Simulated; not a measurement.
# Y2C: stress in a strained cell

Aim: deform Y2C (equal xy, yz and zx engineering shear strains of -1 %) and compute stress, forces and field gradients with LAPW, PAW and all-electron datasets made for the crystal.

Method: DFT PBEsol, scalar-relativistic.

**1. Starting point**

It takes space group R-3m (No. 166, trigonal). The conventional cell has a = 3.625 Å, b = 3.625 Å, c = 17.964 Å, α = 90.00°, β = 90.00°, γ = 120.00°. Y (site symmetry 3m) has 3 C at 2.49 Å in its first shell of neighbours. Around C (site symmetry -3m) lie 6 Y at 2.49 Å.

Structure file:

```xyz
3
Lattice="1.8124 1.0464 5.9880 -1.8124 1.0464 5.9880 0.0000 -2.0928 5.9880" Properties=species:S:1:pos:R:3 pbc="T T T"
Y     0.0000    0.0000    4.6335
Y     0.0000    0.0000   13.3305
C     0.0000    0.0000    0.0000
```

Atoms are numbered in the order of the input: Y1, Y2, C3.

**2. After the deformation**

Space group R-3m before, P-1 after.

**3. All-electron LAPW**

input.yaml

```yaml
crystal:
  lattice:
    - [1.7772472332, 1.0073986381, 5.9737059001]
    - [-1.8475912406, 1.0255228305, 5.9918300925]
    - [-0.0194759927, -2.1227414686, 5.9984640073]
  atoms:
    - { symbol: "Y", position: [0.25793, 0.25793, 0.25793] }
    - { symbol: "Y", position: [0.74207, 0.74207, 0.74207] }
    - { symbol: C, position: [0.0, 0.0, 0.0] }
kpoints:
  mp_grid: { grid: [11, 11, 11] }
  band_path:
    path:
      - [0.0, 0.0, 0.0]
      - [0.0, 0.0, -0.5]
      - [0.5, 0.5, 0.5]
      - [0.0, 0.0, 0.0]
      - [0.0, -0.5, 0.0]
      - [0.5, 0.0, 0.0]
      - [0.0, 0.0, 0.0]
      - [0.5, 0.0, 0.5]
      - [0.0, -0.5, -0.5]
    npoints: 5
scf:
  occupations: { method: fermi_dirac, width: 0.05 }
hamiltonian:
  xc: pbesol
  pseudopotentials: { kind: all_electron, lapw: { basis_error: 0.001 } }
output:
  forces: true
  stress: true
  eigenvalues: true
```

Run with:

```
dft run input.yaml --threads 1 --pin off --max-ram 4096MiB --backend cpu --events-out ev --progress --plain --runs-dir out
```

The program printed:

```text
LAPW: plane waves up to 7.711 Å⁻¹, error target 1.0e-3 eV per atom; small_component_spin mean_spin; C in spheres of 1.115 Å, 6 of its electrons in bands, Dirac shells []; Y in spheres of 1.355 Å, 29 of its electrons in bands, Dirac shells []
Engine: dft
Pseudopotentials: kind: all_electron
Pseudopotential: Y, LAPW, valence charge 29, Koelling and Harmon's equation, gaussian nucleus
Pseudopotential: C, LAPW, valence charge 6, Koelling and Harmon's equation, gaussian nucleus
Functional definition: PBEsol
  exchange = pbesol_x
  correlation = pbesol_c
Crystal: 3 atoms, lattice volume = 68.133 Å³
Basis set: ecut = 226.55954937190944 eV, 539 PW (Γ), FFT grids on a1−a3, −a1+a2, a1, exchange–correlation at level 2
Bands: 39, of which v1, the nominal top of the filled ones, is band 32 counted from 1 (31 counted from 0)
Symmetry: 2 space group operations
Space group: P-1 (ITA 2), of the structure as read, at distance tolerance 4.1e-5 Å
k-points: 666 of 1331
Non-local potential: Y, projectors of the file, none
Non-local potential: C, projectors of the file, none
Initial density: superposition of atomic densities (chi_scale 0.1, normalization cell, long waves kept (reshape's long-wave potential 0.11 eV rms))
Initial wavefunctions: plane waves of lowest kinetic energy (no species holds an atomic orbital)
Functional: x = pbesol(κ = 0.804, μ = 0.12345679012345678), c = pbesol(β = 0.046)
iter 1 solved again at ethr=2.46e-2 eV; its pass at ethr=1.00e-1 eV (dr2=1.57e1 eV) is discarded
SCF iter   1: F=—  HF=-185169.137489 eV  |F-HF|=—  |Δ(HF+E_count)|=         —  Δρ=8.41e-2  dr2=1.58e1  ethr=2.46e-2  ⟨swp⟩=2.0  Hψ=146254  notcnv=0
preconditioner: auto → Kerker (q_TF=auto, 2.700 Å⁻¹)  [metal: Δε(μ)=0.007 eV  Ē_g=8.121 eV  σ=0.050 eV  W_gap=0.04  n_scr=28 (ndim 8)  ℏωp=14.2 eV  f_vac=0.000  D(μ)=2.43/eV (n_scr^D=22)]
SCF iter   2: F=—  HF=-185165.658616 eV  |F-HF|=—  |Δ(HF+E_count)|=    3.48e0  Δρ=2.60e-2  dr2=2.65e0  ethr=2.46e-2  ⟨swp⟩=2.2  Hψ=72053  notcnv=0
SCF iter   3: F=—  HF=-185165.486283 eV  |F-HF|=—  |Δ(HF+E_count)|=   1.72e-1  Δρ=2.54e-2  dr2=2.34e0  ethr=4.14e-3  ⟨swp⟩=2.0  Hψ=82873  notcnv=0
iter 4 solved again at ethr=2.43e-4 eV; its pass at ethr=3.66e-3 eV (dr2=1.56e-1 eV) is discarded
SCF iter   4: F=—  HF=-185165.079516 eV  |F-HF|=—  |Δ(HF+E_count)|=   4.07e-1  Δρ=1.08e-2  dr2=1.56e-1  ethr=2.43e-4  ⟨swp⟩=2.0  Hψ=129782  notcnv=0
SCF iter   5: F=—  HF=-185165.048042 eV  |F-HF|=—  |Δ(HF+E_count)|=         —  Δρ=2.11e-3  dr2=6.56e-3  ethr=2.43e-4  ⟨swp⟩=2.0  Hψ=83471  notcnv=0
the basis was enlarged: its passes take 564.8 KiB over the memory plan, 1 of 1 planned eigensolver slots
SCF iter   6: F=—  HF=-185165.045549 eV  |F-HF|=—  |Δ(HF+E_count)|=   2.49e-3  Δρ=1.20e-3  dr2=4.25e-3  ethr=1.02e-5  ⟨swp⟩=2.9  Hψ=81074  notcnv=0
SCF iter   7: F=—  HF=-185165.044824 eV  |F-HF|=—  |Δ(HF+E_count)|=   7.25e-4  Δρ=4.11e-4  dr2=2.40e-4  ethr=6.64e-6  ⟨swp⟩=2.7  Hψ=80964  notcnv=0
SCF iter   8: F=—  HF=-185165.044779 eV  |F-HF|=—  |Δ(HF+E_count)|=   4.51e-5  Δρ=1.62e-4  dr2=4.37e-5  ethr=3.74e-7  ⟨swp⟩=2.0  Hψ=80275  notcnv=0
SCF iter   9: F=—  HF=-185165.044767 eV  |F-HF|=—  |Δ(HF+E_count)|=   1.15e-5  Δρ=4.52e-5  dr2=3.53e-6  ethr=6.83e-8  ⟨swp⟩=2.0  Hψ=80275  notcnv=0
SCF iter  10: F=—  HF=-185165.044767 eV  |F-HF|=—  |Δ(HF+E_count)|=   7.24e-7  Δρ=1.54e-5  dr2=2.33e-7  ethr=5.52e-9  ⟨swp⟩=2.0  Hψ=80283  notcnv=0
SCF iter  11: F=-185165.044767 eV  HF=-185165.044767 eV  |F-HF|=8.00e-9  |Δ(HF+E_count)|=   1.18e-8  Δρ=3.34e-6  dr2=1.24e-8  ethr=3.64e-10  ⟨swp⟩=2.1  Hψ=80351  notcnv=0
SCF 1 converged in 11 iterations: F = -185165.044767 eV  dr2 = 1.24e-8
NSCF: frozen V_eff on 41 k-points
SCF converged after 11 iterations
Free energy (F): -185165.044767 eV
Harris-Foulkes:  -185165.044767 eV  (|F-HF|=8.00e-9)
Internal energy: -185165.019217 eV  (E = F + TS)
E sigma→0 (E₀):  -185165.031992 eV
Entropy (-TS):   -0.025550 eV (-8.517 meV/atom)
Fermi energy:    10.992479 eV
--- Per-component energies (eV) ---
  E_band       = -7986.525264
  E_kinetic    = 190898.603462
  E_xc         = -6003.422943
  E_electrostatic = -370060.199736  (all electrons and nuclei)
  E_smearing   = -0.025550  (= −TS)
  E_closure    = 0.000000  (closes the sum)
  E_atoms      = -185144.528308  (free atoms, spherical and without spin; not in F)
  Σ components = -185165.044767   (vs F -185165.044767, Δ=0.00e0)
  Basis errors (estimates in eV, not in F): energy 4.1e-4 per atom: plane waves 3.7e-4 (2.2e-4 summed), levels above the bands 1.1e-38, relativity 1.2e-8, radial functions 4.2e-5, core shells 6.6e-11; eigenvalues (radial functions only) 6.0e-6; not estimated: angular momenta, meshes, grids; target (lapw.basis_error) 1.0e-3; muffin-tin radii C 1.115 Å, Y 1.355 Å
--- Forces (eV/Å), atoms counted from 1 ---
  atom   1  Y     -0.06293492    -0.05495334     0.53954438
  atom   2  Y      0.06293492     0.05495334    -0.53954438
  atom   3  C      0.00000000     0.00000000     0.00000000
  max |Σ_I F_I| component: 0.00e0 eV/Å
--- Stress (GPa, compression-positive) ---
       -3.496513       0.513733       0.499697
        0.513733      -3.548610       0.473968
        0.499697       0.473968      -1.426508
  P = ⅓ Tr σ = -2.8239 GPa (-28.239 kbar)
--- Band table (eV; the first three rows and the last of 666) ---
  k-point 0: bands = ["-351.0245", "-351.0245", "-268.9736", "-268.9736", "-268.9722", "-268.9722", "-268.9698", "-268.9698", "-252.0893", "-133.8480", "-133.8480", "-133.8473", "-133.8473", "-133.8459", "-133.8459", "-133.8408", "-133.8408", "-133.8390", "-133.8390", "-30.8768", "-30.8029", "-11.2694", "-10.7465", "-10.7293", "-10.6656", "-10.6623", "-10.6406", "1.9051", "7.6989", "9.1225", "9.7313", "9.7850", "13.0760", "13.1397", "13.2952", "14.8843", "15.0274", "15.1749", "15.8360"]
  k-point 1: bands = ["-351.0245", "-351.0245", "-268.9736", "-268.9736", "-268.9722", "-268.9722", "-268.9698", "-268.9698", "-252.0893", "-133.8480", "-133.8480", "-133.8473", "-133.8473", "-133.8459", "-133.8459", "-133.8408", "-133.8408", "-133.8390", "-133.8390", "-30.8721", "-30.8010", "-11.2543", "-10.7835", "-10.7429", "-10.6997", "-10.6704", "-10.6432", "1.9765", "7.8479", "8.8335", "9.7797", "10.0273", "12.8417", "13.2103", "13.3732", "14.0771", "14.9375", "15.5371", "15.9518"]
  k-point 2: bands = ["-351.0245", "-351.0245", "-268.9736", "-268.9736", "-268.9722", "-268.9722", "-268.9698", "-268.9698", "-252.0893", "-133.8480", "-133.8480", "-133.8473", "-133.8473", "-133.8459", "-133.8459", "-133.8408", "-133.8408", "-133.8390", "-133.8390", "-30.8591", "-30.7964", "-11.2143", "-10.8840", "-10.7916", "-10.7709", "-10.6872", "-10.6576", "2.1546", "8.2535", "8.4841", "9.8543", "10.2622", "12.2557", "13.2214", "13.5110", "13.6084", "15.0235", "15.3159", "16.0815"]
  k-point 665: bands = ["-351.0245", "-351.0245", "-268.9736", "-268.9736", "-268.9722", "-268.9722", "-268.9698", "-268.9698", "-252.0893", "-133.8480", "-133.8480", "-133.8473", "-133.8473", "-133.8459", "-133.8459", "-133.8408", "-133.8408", "-133.8390", "-133.8390", "-30.8077", "-30.7883", "-11.2412", "-11.1430", "-10.8869", "-10.8683", "-10.7836", "-10.7529", "2.5766", "8.2360", "9.5458", "9.9259", "10.5982", "10.9425", "11.9724", "14.3913", "14.7127", "15.4115", "16.0432", "16.3722"]
```

It took 2.5 min on 1 thread of Intel Xeon 6975P-C (Granite Rapids), shared host; peak memory 2.3 GiB.

Result: pressure -2.82 GPa; no gap; largest force 0.546 eV/Å.

**4. PAW on the default files**

input.yaml

```yaml
crystal:
  lattice:
    - [1.7772472332, 1.0073986381, 5.9737059001]
    - [-1.8475912406, 1.0255228305, 5.9918300925]
    - [-0.0194759927, -2.1227414686, 5.9984640073]
  atoms:
    - { symbol: "Y", position: [0.25793, 0.25793, 0.25793] }
    - { symbol: "Y", position: [0.74207, 0.74207, 0.74207] }
    - { symbol: C, position: [0.0, 0.0, 0.0] }
kpoints:
  mp_grid: { grid: [11, 11, 11] }
scf:
  occupations: { method: fermi_dirac, width: 0.05 }
hamiltonian:
  xc: pbesol
  pseudopotentials: { kind: paw }
output:
  forces: true
  stress: true
  eigenvalues: true
  efg: { contact_densities: true }
```

Run with:

```
dft run input.yaml --threads 1 --pin off --max-ram 4096MiB --backend cpu --events-out ev --progress --plain --runs-dir out
```

The program printed:

```text
basis.fft_grid_basis auto: the FFT boxes are laid along the combinations [[1, 0, -1], [-1, 1, 0], [1, 0, 0]] of the cell's own vectors, 3.609, 3.625 and 6.313 Å long. The dense box has 25×25×45 points. Along the cell's own vectors, as sized, it would have 45×45×45, 3.24 times as many. basis.fft_grid_basis: typed keeps the cell's own vectors: state it where this run's energies or levels are differenced outside the engine with another run's, or held beside a run that keeps those vectors.
Y: output.efg is read without spin–orbit coupling, which moves field gradients at and beside such atoms by some per cent and up to a factor of two; PAW files take it under magnetization.noncollinear and magnetization.spin_orbit
[... 1 set-up line as earlier in the session ...]
Pseudopotentials: kind: paw
Pseudopotential: Y, paw, valence charge 11, recommended cutoff 420 eV (normal)
Pseudopotential: C, paw, valence charge 4, recommended cutoff 420 eV (normal)
[... 3 set-up lines as earlier in the session ...]
Crystal: 3 atoms, lattice volume = 68.133 Å³
Basis set: ecut = 420 eV, 1301 PW (Γ), FFT grids on a1−a3, −a1+a2, a1, exchange–correlation on 50×50×90 points (8 copies of the dense FFT grid, shifted against one another)
Bands: 17, of which v1, the nominal top of the filled ones, is band 13 counted from 1 (12 counted from 0)
[... 2 set-up lines as earlier in the session ...]
k-points: 666 of 1331
Non-local potential: Y, projectors of the file, l = 0: 3, l = 1: 2, l = 2: 2, l = 3: 1
Non-local potential: C, projectors of the file, l = 0: 2, l = 1: 2, l = 2: 1
PAW form: soft (Blöchl's): semilocal exchange-correlation on the pseudo side does not see the compensation charge
PAW frozen core: Y, regenerated for the run's functional, and the local potential with it (the file was generated under x = pbe(κ = 0.804, μ = 0.2195149727645171), c = pbe(β = 0.06672455060314922))
PAW frozen core: C, regenerated for the run's functional, and the local potential with it (the file was generated under x = pbe(κ = 0.804, μ = 0.2195149727645171), c = pbe(β = 0.06672455060314922))
PAW one-centre angular grid: Y, 590 points (default); XC on 64 Gauss nodes
PAW one-centre angular grid: C, 110 points (default); XC on 64 Gauss nodes
Initial density: superposition of atomic densities (neutral atoms: chi_scale 0, normalization atom), corrected by the library's trained network
Initial wavefunctions: pseudopotential atomic-orbital guess
[... 1 set-up line as earlier in the session ...]
SCF iter   1: F=—  HF=-7837.794924 eV  |F-HF|=—  |Δ(HF+E_count)|=         —  Δρ=6.74e-3  dr2=4.58e-2  ethr=1.77e-3  ⟨swp⟩=4.7  Hψ=50989  notcnv=0
preconditioner: auto → Kerker (q_TF=auto, 2.324 Å⁻¹)  [metal: Δε(μ)=0.002 eV  Ē_g=4.916 eV  σ=0.050 eV  W_gap=0.01  n_scr=16 (ndim 8)  ℏωp=14.2 eV  f_vac=0.000  D(μ)=3.35/eV (n_scr^D=28)]
SCF iter   2: F=—  HF=-7837.784461 eV  |F-HF|=—  |Δ(HF+E_count)|=   1.05e-2  Δρ=1.39e-3  dr2=1.16e-3  ethr=1.76e-4  ⟨swp⟩=1.9  Hψ=19969  notcnv=0
SCF iter   3: F=—  HF=-7837.784602 eV  |F-HF|=—  |Δ(HF+E_count)|=   1.41e-4  Δρ=7.41e-4  dr2=4.10e-4  ethr=4.44e-6  ⟨swp⟩=2.0  Hψ=13026  notcnv=0
SCF iter   4: F=—  HF=-7837.784632 eV  |F-HF|=—  |Δ(HF+E_count)|=   2.97e-5  Δρ=1.11e-4  dr2=1.54e-5  ethr=1.58e-6  ⟨swp⟩=2.6  Hψ=17614  notcnv=0
SCF iter   5: F=—  HF=-7837.784630 eV  |F-HF|=—  |Δ(HF+E_count)|=   1.62e-6  Δρ=2.60e-5  dr2=1.10e-6  ethr=5.91e-8  ⟨swp⟩=2.1  Hψ=15170  notcnv=0
SCF iter   6: F=-7837.784630 eV  HF=-7837.784630 eV  |F-HF|=1.90e-8  |Δ(HF+E_count)|=   1.53e-7  Δρ=8.13e-6  dr2=5.15e-8  ethr=3.85e-10  ⟨swp⟩=5.1  Hψ=49406  notcnv=0
SCF 1 converged in 6 iterations: F = -7837.784630 eV  dr2 = 5.15e-8
SCF converged after 6 iterations
Free energy (F): -7837.784630 eV
Harris-Foulkes:  -7837.784630 eV  (|F-HF|=1.90e-8)
Internal energy: -7837.759077 eV  (E = F + TS)
E sigma→0 (E₀):  -7837.771853 eV
Entropy (-TS):   -0.025553 eV (-8.518 meV/atom)
Fermi energy:    9.557809 eV
--- Per-component energies (eV) ---
  E_band       = -211.008221
  E_kinetic    = 696.287551
  E_local      = -1381.957522  (includes V_loc(G=0)·N_el)
  E_nonlocal   = 129.232392
  E_hartree    = 458.176701
  E_xc         = -391.342593
  E_vxc        = -455.947803  (∫ρ·V_xc dr)
  E_paw        = -5641.388947  (= ΣΔE_a)
  E_vpaw       = -114.975078  (= ΣTr[D̂ρ^β])
  E_aug_tail   = 0.000011  (compensation charges beyond the density's cutoff)
  E_ewald      = -1707.085315
  E_core_change = 0.318646  (= ΣΔE_core)
  E_smearing   = -0.025553  (= −TS)
  E_closure    = 0.000000  (closes the sum)
  Σ components = -7837.784630   (vs F -7837.784630, Δ=0.00e0)
--- Forces (eV/Å), atoms counted from 1 ---
  atom   1  Y     -0.06294878    -0.05495914     0.54070212
  atom   2  Y      0.06294878     0.05495914    -0.54070212
  atom   3  C      0.00000000     0.00000000     0.00000000
  max |Σ_I F_I| component: 0.00e0 eV/Å
--- Stress (GPa, compression-positive) ---
       -3.504723       0.513942       0.499816
        0.513942      -3.556784       0.474120
        0.499816       0.474120      -1.438138
  P = ⅓ Tr σ = -2.8332 GPa (-28.332 kbar)
--- PAW observables at the nuclei: V_zz in 10²¹ V/m², potentials from the cell's mean, atoms counted from 1 ---
  atom   1  Y  V_zz =    -1.581268   η = 0.5460   by run symmetry: allowed
            electrostatic potential = -5715.538575 V   contact ρ = 443156.360500 e/Å³
  atom   2  Y  V_zz =    -1.581268   η = 0.5460   by run symmetry: allowed
            electrostatic potential = -5715.538575 V   contact ρ = 443156.360500 e/Å³
  atom   3  C  V_zz =    +0.738857   η = 0.3447   by run symmetry: allowed
            electrostatic potential = -417.991231 V   contact ρ = 862.726327 e/Å³
--- Band table (eV; the first three rows and the last of 666) ---
  k-point 0: bands = ["-32.3108", "-32.2368", "-12.7044", "-12.1816", "-12.1643", "-12.1008", "-12.0974", "-12.0758", "0.4698", "6.2640", "7.6880", "8.2964", "8.3501", "11.6417", "11.7054", "11.8609", "13.4502"]
  k-point 1: bands = ["-32.3061", "-32.2350", "-12.6893", "-12.2186", "-12.1779", "-12.1349", "-12.1055", "-12.0784", "0.5412", "6.4130", "7.3989", "8.3448", "8.5924", "11.4073", "11.7759", "11.9389", "12.6427"]
  k-point 2: bands = ["-32.2931", "-32.2303", "-12.6494", "-12.3191", "-12.2267", "-12.2060", "-12.1223", "-12.0928", "0.7194", "6.8186", "7.0493", "8.4193", "8.8273", "10.8214", "11.7867", "12.0765", "12.1739"]
  k-point 665: bands = ["-32.2417", "-32.2222", "-12.6763", "-12.5781", "-12.3220", "-12.3035", "-12.2187", "-12.1880", "1.1419", "6.8007", "8.1108", "8.4909", "9.1637", "9.5081", "10.5377", "12.9565", "13.2779"]
```

Run time: 17 s. Hardware: 1 thread of Intel Xeon 6975P-C (Granite Rapids), shared host; peak memory 0.91 GiB.

Read from it: pressure -2.83 GPa; no gap; largest force 0.547 eV/Å; Vzz Y1 -1.58 (η = 0.55), C3 0.74 (η = 0.34) (10²¹ V/m²).

[end of part 1 of 2]
